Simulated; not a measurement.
# AgB2Au: what a guessed cell relaxes into, part 3 of 3

The task: take a trial cell of AgB2Au to zero force and stress.

DFT PBE, scalar-relativistic, plane waves, PAW.

**6. Relaxing again on a mesh for the new cell**

input.yaml

```yaml
crystal:
  lattice:
    - [3.1952089497, 0.0, 0.0]
    - [0.0, 3.1952089497, 0.0]
    - [0.0, 0.0, 5.4286601527]
  atoms:
    - { symbol: Ag, position: [0.0, 0.0, 0.0] }
    - { symbol: B, position: [0.5, 0.5, 0.6534079337] }
    - { symbol: B, position: [0.5, 0.5, 0.3465920663] }
    - { symbol: Au, position: [0.0, 0.0, 0.5] }
basis:
  ecutwfc: 420
kpoints:
  mp_grid: { grid: [14, 14, 8] }
hamiltonian:
  xc: pbe
scf:
  occupations: { method: gaussian, width: 0.1 }
output:
  forces: true
  stress: true
  eigenvalues: true
relax:
  adjacent_minimum: "off"
  f_tol: 0.01
  max_steps: 80
  cell: { stress_tol: 0.05 }
```

On the command line:

```bash
dft run input.yaml --threads 1 --pin off --max-ram 2560MiB --backend cpu --events-out ev --progress --plain --runs-dir out
```

Log:

```text
Warning: RAYON_NUM_THREADS=1 ignored (pool sized by the plan → 1); use --threads N
Engine: dft, aarch64-unknown-linux-gnu
Pseudopotentials: kind: paw
Pseudopotential: Ag, paw, valence charge 19, recommended cutoff 420 eV (normal), Ag.paw
Pseudopotential: B, paw, valence charge 3, recommended cutoff 420 eV (normal), B.paw
Pseudopotential: Au, paw, valence charge 19, recommended cutoff 420 eV (normal), Au.paw
Functional definition: PBE
  parameter kappa = 0.804
  parameter beta = 0.06672455060314922
  exchange = pbe_x(kappa = kappa, mu = beta*pi^2/3)
  correlation = pbe_c(beta = beta)
Crystal: 4 atoms, lattice volume = 55.423 Å³
Basis set: ecut = 420 eV, 1083 PW (Γ), exchange–correlation on 48×48×80 points (8 copies of the dense FFT grid, shifted against one another)
Bands: 27, of which v1, the nominal top of the filled ones, is band 22 counted from 1 (21 counted from 0)
Symmetry: 16 space group operations
Space group: P4/mmm (ITA 123), of the structure as read, at distance tolerance 3.8e-5 Å
k-points: 180 of 1568
Non-local potential: Ag, projectors of the file, l = 0: 3, l = 1: 2, l = 2: 2, l = 3: 1
Non-local potential: B, projectors of the file, l = 0: 2, l = 1: 2, l = 2: 1
Non-local potential: Au, projectors of the file, l = 0: 3, l = 1: 2, l = 2: 2, l = 3: 1
PAW form: soft (Blöchl's): semilocal exchange-correlation on the pseudo side does not see the compensation charge
PAW one-centre angular grid: Ag, 590 points (default); XC on 64 Gauss nodes
PAW one-centre angular grid: B, 110 points (default); XC on 64 Gauss nodes
PAW one-centre angular grid: Au, 590 points (default); XC on 64 Gauss nodes
Initial density: superposition of atomic densities (neutral atoms: chi_scale 0, normalization atom), corrected by the library's trained network
Initial wavefunctions: pseudopotential atomic-orbital guess
Functional: x = pbe(κ = 0.804, μ = 0.2195149727645171), c = pbe(β = 0.06672455060314922)
SCF iter   1: F=—  HF=-21046.791794 eV  |F-HF|=—  |Δ(HF+E_count)|=         —  Δρ=8.38e-3  dr2=4.28e-2  ethr=1.77e-3  ⟨swp⟩=5.2  Hψ=17337  notcnv=0
preconditioner: auto → Kerker (q_TF=auto, 2.625 Å⁻¹)  [metal: Δε(μ)=0.003 eV  Ē_g=8.466 eV  σ=0.100 eV  W_gap=0.02  n_scr=16 (ndim 8)  ℏωp=26.4 eV  f_vac=0.000  D(μ)=1.82/eV (n_scr^D=16)]
SCF iter   2: F=—  HF=-21046.786097 eV  |F-HF|=—  |Δ(HF+E_count)|=   5.70e-3  Δρ=4.71e-3  dr2=1.63e-2  ethr=9.72e-5  ⟨swp⟩=1.1  Hψ=6309  notcnv=0  defer=1
SCF iter   3: F=—  HF=-21046.782740 eV  |F-HF|=—  |Δ(HF+E_count)|=   3.36e-3  Δρ=9.85e-4  dr2=6.80e-4  ethr=3.71e-5  ⟨swp⟩=2.0  Hψ=6090  notcnv=0  defer=1
SCF iter   4: F=—  HF=-21046.782592 eV  |F-HF|=—  |Δ(HF+E_count)|=   1.48e-4  Δρ=3.87e-4  dr2=1.46e-4  ethr=1.55e-6  ⟨swp⟩=2.0  Hψ=7100  notcnv=0  defer=1
SCF iter   5: F=—  HF=-21046.782578 eV  |F-HF|=—  |Δ(HF+E_count)|=   1.49e-5  Δρ=1.62e-4  dr2=1.98e-5  ethr=3.33e-7  ⟨swp⟩=1.9  Hψ=5558  notcnv=0  defer=1
SCF iter   6: F=—  HF=-21046.782584 eV  |F-HF|=—  |Δ(HF+E_count)|=   6.92e-6  Δρ=6.24e-5  dr2=3.34e-6  ethr=4.50e-8  ⟨swp⟩=2.0  Hψ=7689  notcnv=0  defer=1
SCF iter   7: F=—  HF=-21046.782584 eV  |F-HF|=—  |Δ(HF+E_count)|=   1.04e-7  Δρ=1.91e-5  dr2=2.15e-7  ethr=7.60e-9  ⟨swp⟩=2.3  Hψ=7184  notcnv=0  defer=1
SCF iter   8: F=-21046.782584 eV  HF=-21046.782584 eV  |F-HF|=1.16e-9  |Δ(HF+E_count)|=   3.95e-9  Δρ=3.37e-6  dr2=5.97e-9  ethr=2.27e-10  ⟨swp⟩=5.5  Hψ=16946  notcnv=0
SCF 1 converged in 8 iterations: F = -21046.782584 eV  dr2 = 5.97e-9
relax step   1: F+E_penalty+E_count = -21046.78258437 eV  Δ(F+E_penalty+E_count) = +0.000e0 eV  max|allowed force component| = 2.764e-2 eV/Å  Δτ_max = 0.0000 Å  P = +0.007 GPa  Ω = 55.423 Å³  (8 SCF iters, dr2 threshold 1.00e-7 eV, accepted)
Crystal: 4 atoms, lattice volume = 55.486 Å³
Initial density: handed on by an earlier stage of this run
Initial wavefunctions: those handed on with the density
iter 1 solved again at ethr=3.75e-8 eV; its pass at ethr=3.10e-3 eV (dr2=1.65e-5 eV) is discarded
SCF iter   1: F=—  HF=-21046.782567 eV  |F-HF|=—  |Δ(HF+E_count)|=         —  Δρ=1.54e-4  dr2=1.54e-5  ethr=3.75e-8  ⟨swp⟩=2.6  Hψ=22454  notcnv=0
preconditioner: auto → Kerker (q_TF=auto, 2.625 Å⁻¹)  [metal: Δε(μ)=0.009 eV  Ē_g=8.457 eV  σ=0.100 eV  W_gap=0.05  n_scr=16 (ndim 8)  ℏωp=26.4 eV  f_vac=0.000  D(μ)=1.95/eV (n_scr^D=16)]
SCF iter   2: F=—  HF=-21046.782578 eV  |F-HF|=—  |Δ(HF+E_count)|=   1.01e-5  Δρ=8.18e-5  dr2=4.55e-6  ethr=3.49e-8  ⟨swp⟩=1.6  Hψ=5909  notcnv=0
SCF iter   3: F=—  HF=-21046.782577 eV  |F-HF|=—  |Δ(HF+E_count)|=   6.68e-7  Δρ=2.65e-5  dr2=7.54e-7  ethr=1.03e-8  ⟨swp⟩=1.3  Hψ=4914  notcnv=0
SCF iter   4: F=—  HF=-21046.782577 eV  |F-HF|=—  |Δ(HF+E_count)|=   1.35e-7  Δρ=9.31e-6  dr2=1.13e-7  ethr=1.71e-9  ⟨swp⟩=2.1  Hψ=6403  notcnv=0
SCF iter   5: F=-21046.782577 eV  HF=-21046.782577 eV  |F-HF|=8.88e-9  |Δ(HF+E_count)|=   1.59e-8  Δρ=5.12e-6  dr2=1.43e-8  ethr=1.09e-10  ⟨swp⟩=4.1  Hψ=15887  notcnv=0
SCF 2 converged in 5 iterations: F = -21046.782577 eV  dr2 = 1.43e-8
relax step   2: F+E_penalty+E_count = -21046.78257676 eV  Δ(F+E_penalty+E_count) = +7.612e-6 eV  max|allowed force component| = 1.729e-2 eV/Å  Δτ_max = 0.0014 Å  P = -0.077 GPa  Ω = 55.486 Å³  energy of the carried Pulay correction = -4.574e-5 eV  (5 SCF iters, dr2 threshold 4.78e-8 eV, accepted)
Crystal: 4 atoms, lattice volume = 55.459 Å³
iter 1 solved again at ethr=7.41e-8 eV; its pass at ethr=3.10e-3 eV (dr2=3.26e-5 eV) is discarded
SCF iter   1: F=—  HF=-21046.782613 eV  |F-HF|=—  |Δ(HF+E_count)|=         —  Δρ=1.97e-4  dr2=3.45e-5  ethr=7.41e-8  ⟨swp⟩=2.9  Hψ=21867  notcnv=0
preconditioner: auto → Kerker (q_TF=auto, 2.625 Å⁻¹)  [metal: Δε(μ)=0.009 eV  Ē_g=8.459 eV  σ=0.100 eV  W_gap=0.05  n_scr=16 (ndim 8)  ℏωp=26.4 eV  f_vac=0.000  D(μ)=1.94/eV (n_scr^D=16)]
SCF iter   2: F=—  HF=-21046.782618 eV  |F-HF|=—  |Δ(HF+E_count)|=   4.44e-6  Δρ=8.84e-5  dr2=6.70e-6  ethr=7.41e-8  ⟨swp⟩=1.9  Hψ=5257  notcnv=0
SCF iter   3: F=—  HF=-21046.782616 eV  |F-HF|=—  |Δ(HF+E_count)|=   2.00e-6  Δρ=1.80e-5  dr2=3.41e-7  ethr=1.52e-8  ⟨swp⟩=2.0  Hψ=6328  notcnv=0
SCF iter   4: F=-21046.782615 eV  HF=-21046.782615 eV  |F-HF|=7.52e-9  |Δ(HF+E_count)|=   9.88e-8  Δρ=4.69e-6  dr2=1.34e-8  ethr=1.71e-10  ⟨swp⟩=4.2  Hψ=16198  notcnv=0
SCF 3 converged in 4 iterations: F = -21046.782615 eV  dr2 = 1.34e-8
relax step   3: F+E_penalty+E_count = -21046.78261546 eV  Δ(F+E_penalty+E_count) = -3.870e-5 eV  max|allowed force component| = 3.561e-3 eV/Å  Δτ_max = 0.0003 Å  P = +0.004 GPa  Ω = 55.459 Å³  energy of the carried Pulay correction = -2.602e-5 eV  (4 SCF iters, dr2 threshold 7.52e-8 eV, accepted)
Initial wavefunctions: pseudopotential atomic-orbital guess (no wavefunctions were taken with the density)
iter 1 solved again at ethr=3.85e-8 eV; its pass at ethr=3.10e-3 eV (dr2=1.69e-5 eV) is discarded
SCF iter   1: F=—  HF=-21046.782636 eV  |F-HF|=—  |Δ(HF+E_count)|=         —  Δρ=5.37e-6  dr2=1.23e-8  ethr=3.85e-8  ⟨swp⟩=3.3  Hψ=30205  notcnv=0
preconditioner: auto → Kerker (q_TF=auto, 2.625 Å⁻¹)  [metal: Δε(μ)=0.010 eV  Ē_g=8.460 eV  σ=0.100 eV  W_gap=0.06  n_scr=16 (ndim 8)  ℏωp=26.4 eV  f_vac=0.000  D(μ)=1.95/eV (n_scr^D=16)]
SCF iter   2: F=—  HF=-21046.782645 eV  |F-HF|=—  |Δ(HF+E_count)|=   8.98e-6  Δρ=3.10e-6  dr2=5.76e-9  ethr=2.79e-11  ⟨swp⟩=2.4  Hψ=8880  notcnv=0
SCF iter   3: F=—  HF=-21046.782645 eV  |F-HF|=—  |Δ(HF+E_count)|=  3.89e-10  Δρ=7.97e-7  dr2=5.13e-10  ethr=1.31e-11  ⟨swp⟩=1.7  Hψ=5249  notcnv=0
SCF iter   4: F=—  HF=-21046.782645 eV  |F-HF|=—  |Δ(HF+E_count)|=  9.09e-11  Δρ=2.85e-7  dr2=6.53e-11  ethr=1.17e-12  ⟨swp⟩=2.1  Hψ=6515  notcnv=0
SCF iter   5: F=-21046.782645 eV  HF=-21046.782645 eV  |F-HF|=7.28e-12  |Δ(HF+E_count)|=  3.64e-12  Δρ=1.10e-7  dr2=9.35e-12  ethr=1.00e-12  ⟨swp⟩=4.4  Hψ=16478  notcnv=0
SCF 4 converged in 5 iterations: F = -21046.782645 eV  dr2 = 9.35e-12
relax step   4: F+E_penalty+E_count = -21046.78264493 eV  Δ(F+E_penalty+E_count) = -2.947e-5 eV  max|allowed force component| = 3.481e-3 eV/Å  Δτ_max = 0.0000 Å  P = +0.004 GPa  Ω = 55.459 Å³  stress off target by 1.12e-2 GPa  SCF on the basis re-selected at this cell (its energy is not comparable with the rows above)  (5 SCF iters)
basis re-selected at this cell: Δ(F+E_penalty+E_count) = -2.947e-5 eV, ΔP = +0.000 GPa vs the last step (what re-selecting the basis moved, of the pressure what is left beyond the Pulay correction that the steps carried, after the strain that the cell walked since its last selection, with what the two solves' SCF thresholds leave and, on support functions, any second-order correction that the steps lacked; it is no measure of the basis error at this ecutwfc). This SCF's stress stands 1.12e-2 GPa from its target on what of the cell is left free (relax.cell.stress_tol is 5.00e-2 GPa) and its largest allowed force component is 3.48e-3 eV/Å (relax.f_tol is 1.00e-2 eV/Å): within both
SCF converged after 5 iterations
Free energy (F): -21046.782645 eV
Harris-Foulkes:  -21046.782645 eV  (|F-HF|=7.28e-12)
Internal energy: -21046.772914 eV  (E = F + TS)
E sigma→0 (E₀):  -21046.777779 eV
Entropy (-TS):   -0.009731 eV (-2.433 meV/atom)
Fermi energy:    14.147937 eV
--- Per-component energies (eV) ---
  E_band       = -595.546005
  E_kinetic    = 1216.615649
  E_local      = -5062.514771  (includes V_loc(G=0)·N_el)
  E_nonlocal   = 178.396521
  E_hartree    = 2214.935412
  E_xc         = -473.008486
  E_vxc        = -581.079750  (∫ρ·V_xc dr)
  E_paw        = -13764.864299  (= ΣΔE_a)
  E_vpaw       = -776.836093  (= ΣTr[D̂ρ^β])
  E_aug_tail   = 0.001756  (compensation charges beyond the density's cutoff)
  E_ewald      = -5356.334697
  E_smearing   = -0.009731  (= −TS)
  E_closure    = -0.000000  (closes the sum)
  Σ components = -21046.782645   (vs F -21046.782645, Δ=0.00e0)
--- Forces (eV/Å), atoms counted from 1 ---
  atom   1  Ag    -0.00000000     0.00000000     0.00000000
  atom   2  B     -0.00000000    -0.00000000    -0.00348060
  atom   3  B      0.00000000     0.00000000     0.00348060
  atom   4  Au    -0.00000000    -0.00000000     0.00000000
  max |Σ_I F_I| component: 4.34e-19 eV/Å
--- Stress (GPa, compression-positive) ---
        0.011199      -0.000000       0.000000
       -0.000000       0.011199       0.000000
        0.000000       0.000000      -0.010654
  P = ⅓ Tr σ = 0.0039 GPa (0.039 kbar)
--- Band table (eV; the first three rows and the last of 180) ---
  k-point 0: bands = ["-92.6286", "-77.7154", "-44.0734", "-44.0734", "-44.0095", "-41.2671", "-41.1547", "-41.1547", "1.5371", "6.8309", "7.5542", "8.4312", "8.5717", "8.5717", "8.8088", "9.2272", "9.3378", "10.5660", "10.6361", "10.6361", "13.0356", "13.5525", "13.5525", "18.6191", "19.4803", "20.1392", "20.1392"]
  k-point 1: bands = ["-92.6286", "-77.7154", "-44.0734", "-44.0734", "-44.0090", "-41.2677", "-41.1547", "-41.1547", "1.5553", "6.8351", "7.5587", "8.1608", "8.6125", "8.6125", "9.0898", "9.2284", "9.3307", "10.5513", "10.5513", "10.5644", "13.0709", "13.6122", "13.6122", "18.3904", "19.2650", "20.0252", "20.0252"]
  k-point 2: bands = ["-92.6286", "-77.7154", "-44.0734", "-44.0734", "-44.0079", "-41.2692", "-41.1547", "-41.1547", "1.6003", "6.7941", "7.5698", "7.9652", "8.7241", "8.7241", "9.2313", "9.3133", "9.3210", "10.3409", "10.3409", "10.5605", "13.2440", "13.7503", "13.7503", "17.7200", "19.0066", "19.7728", "19.7728"]
  k-point 179: bands = ["-92.6271", "-77.7130", "-44.1046", "-44.1046", "-44.0009", "-41.2675", "-41.1769", "-41.1769", "3.3735", "7.6782", "7.6782", "8.6177", "8.6177", "8.6311", "9.0798", "9.7563", "10.3141", "10.9253", "11.2122", "11.2122", "12.9906", "13.3839", "13.8622", "14.7021", "16.2900", "16.2900", "16.9933"]
--- Relaxed structure (3 steps of the walk, 3 accepted, 1 SCFs on fresh bases) ---
  F+E_penalty+E_count = -21046.78264493 eV   max|allowed force component| = 3.481e-3 eV/Å   (the final SCF, on the basis selected at the relaxed cell)
  cell:  # Å, volume = 55.4591 Å³
    - [3.1948987689319526, 2.8245378842463723e-34, -2.9052389666534112e-33]
    - [2.8245378842463723e-34, 3.1948987689319526, -3.631548708316764e-34]
    - [-4.8674455667857046e-33, -6.170001422686104e-34, 5.433233722507704]
  atoms:
    - { symbol: Ag, position: [3.826085067050033e-35, -2.6370555539052534e-35, 2.4964773581061733e-21] }
    - { symbol: B, position: [0.5, 0.5, 0.6530840108973702] }
    - { symbol: B, position: [0.5, 0.5, 0.34691598910262983] }
    - { symbol: Au, position: [1.330300346389699e-35, 1.1301666659593933e-35, 0.5] }
```

Run time: 52 s. Hardware: 1 thread of Arm Neoverse V1, shared host; peak memory 0.49 GiB.

Relaxation path:

| step | E - E(step 1) (eV/cell) | largest force component (eV/Å) | pressure (GPa) | volume (Å³) |
| --- | --- | --- | --- | --- |
| 1 | 0.0000 | 0.0276 | 0.01 | 55.42 |
| 2 | 0.0000 | 0.0173 | -0.08 | 55.49 |
| 3 | 0.0000 | 0.0036 | 0.00 | 55.46 |
| 4 | -0.0001 | 0.0035 | 0.00 | 55.46 |

Step 1 is the start. Step 4 repeats the geometry before it on a plane-wave basis chosen anew for that cell, so its energy need not be comparable with the rows above.

|  | before | after | change |
| --- | --- | --- | --- |
| a (Å) | 3.195 | 3.195 | 0.0 % |
| b (Å) | 3.195 | 3.195 | 0.0 % |
| c (Å) | 5.429 | 5.433 | +0.1 % |
| volume (Å³/atom) | 13.86 | 13.86 | +0.1 % |
| shortest distance (Å) | 1.666 | 1.663 | -0.1 % |
| space group (0.01 Å) | P4/mmm | P4/mmm | same |

The run keeps the 16 symmetry operations of the start, so it could not have lowered the symmetry.

**7. Changing settings: ecutrho_ratio 12, mp_grid.shift [0.5, 0.5, 0.5]**

input.yaml

```yaml
crystal:
  lattice:
    - [3.1948987689, 0.0, 0.0]
    - [0.0, 3.1948987689, 0.0]
    - [0.0, 0.0, 5.4332337225]
  atoms:
    - { symbol: Ag, position: [0.0, 0.0, 0.0] }
    - { symbol: B, position: [0.5, 0.5, 0.6530840109] }
    - { symbol: B, position: [0.5, 0.5, 0.3469159891] }
    - { symbol: Au, position: [0.0, 0.0, 0.5] }
basis:
  ecutwfc: 420
  ecutrho_ratio: 12
kpoints:
  mp_grid: { grid: [14, 14, 8], shift: [0.5, 0.5, 0.5] }
hamiltonian:
  xc: pbe
scf:
  occupations: { method: gaussian, width: 0.1 }
output:
  forces: true
  eigenvalues: true
  stress: true
```

On the command line:

```bash
dft run input.yaml --threads 1 --pin off --max-ram 2560MiB --backend cpu --events-out ev --progress --plain --runs-dir out
```

Log, shortened:

```text
Warning: RAYON_NUM_THREADS=1 ignored (pool sized by the plan → 1); use --threads N
[...]
Pseudopotentials: kind: paw
Pseudopotential: Ag, paw, valence charge 19, recommended cutoff 420 eV (normal), Ag.paw
Pseudopotential: B, paw, valence charge 3, recommended cutoff 420 eV (normal), B.paw
Pseudopotential: Au, paw, valence charge 19, recommended cutoff 420 eV (normal), Au.paw
Functional definition: PBE
[...]
Crystal: 4 atoms, lattice volume = 55.459 Å³
[...]
  atom   1  Ag    -0.00000000     0.00000000     0.00000000
  atom   2  B      0.00000000     0.00000000     0.02617589
  atom   3  B      0.00000000     0.00000000    -0.02617589
  atom   4  Au    -0.00000000     0.00000000     0.00000000
[...]
--- Stress (GPa, compression-positive) ---
       -0.165472       0.000000       0.000000
        0.000000      -0.165472       0.000000
        0.000000       0.000000       0.206539
  P = ⅓ Tr σ = -0.0415 GPa (-0.415 kbar)
--- Band table (eV; the first three rows and the last of 112) ---
[... band rows left out ...]
[...]
```

Wall time 8.9 s (1 thread of Arm Neoverse V1, shared host); peak memory 0.51 GiB.

| run | ending | energy change | pressure (GPa) | gap (eV) | force (eV/Å) | cycles | time |
| --- | --- | --- | --- | --- | --- | --- | --- |
| step 6 | converged | 0 | 0.0 | 0.00 | 0.00 | - | 52 s |
| variant | converged | +0.4 meV/atom | 0.0 | 0.00 | 0.03 | 8 | 8.9 s |

Changing the numerical grids and k-point mesh moves the energy by +0.4 meV/atom, and the largest force goes from 0.00 to 0.03 eV/Å.

**8. What came out**

This closing draws on all 3 parts. Changes of volume or cell count from the first structure of part 1.

```
                              quantity                                                                      value
symmetry at the end (tolerance 0.05 Å)                                               space group P4/mmm (No. 123)
                     conventional cell  a = 3.195 Å, b = 3.195 Å, c = 5.433 Å, α = 90.00°, β = 90.00°, γ = 90.00°
                                volume                                                              13.86 Å³/atom
              energy over the elements                                                              +1.23 eV/atom
                       gap on the mesh                                                               none (metal)
```

What this shows: The space group P4/mmm (No. 123) is kept, and the volume per atom grows by 1.2 % from the first guess. With a positive formation energy it can't be a ground state. No finished test with a distortion of lower symmetry is shown, so the end may be a saddle point. Spin-orbit coupling is left out for Au.
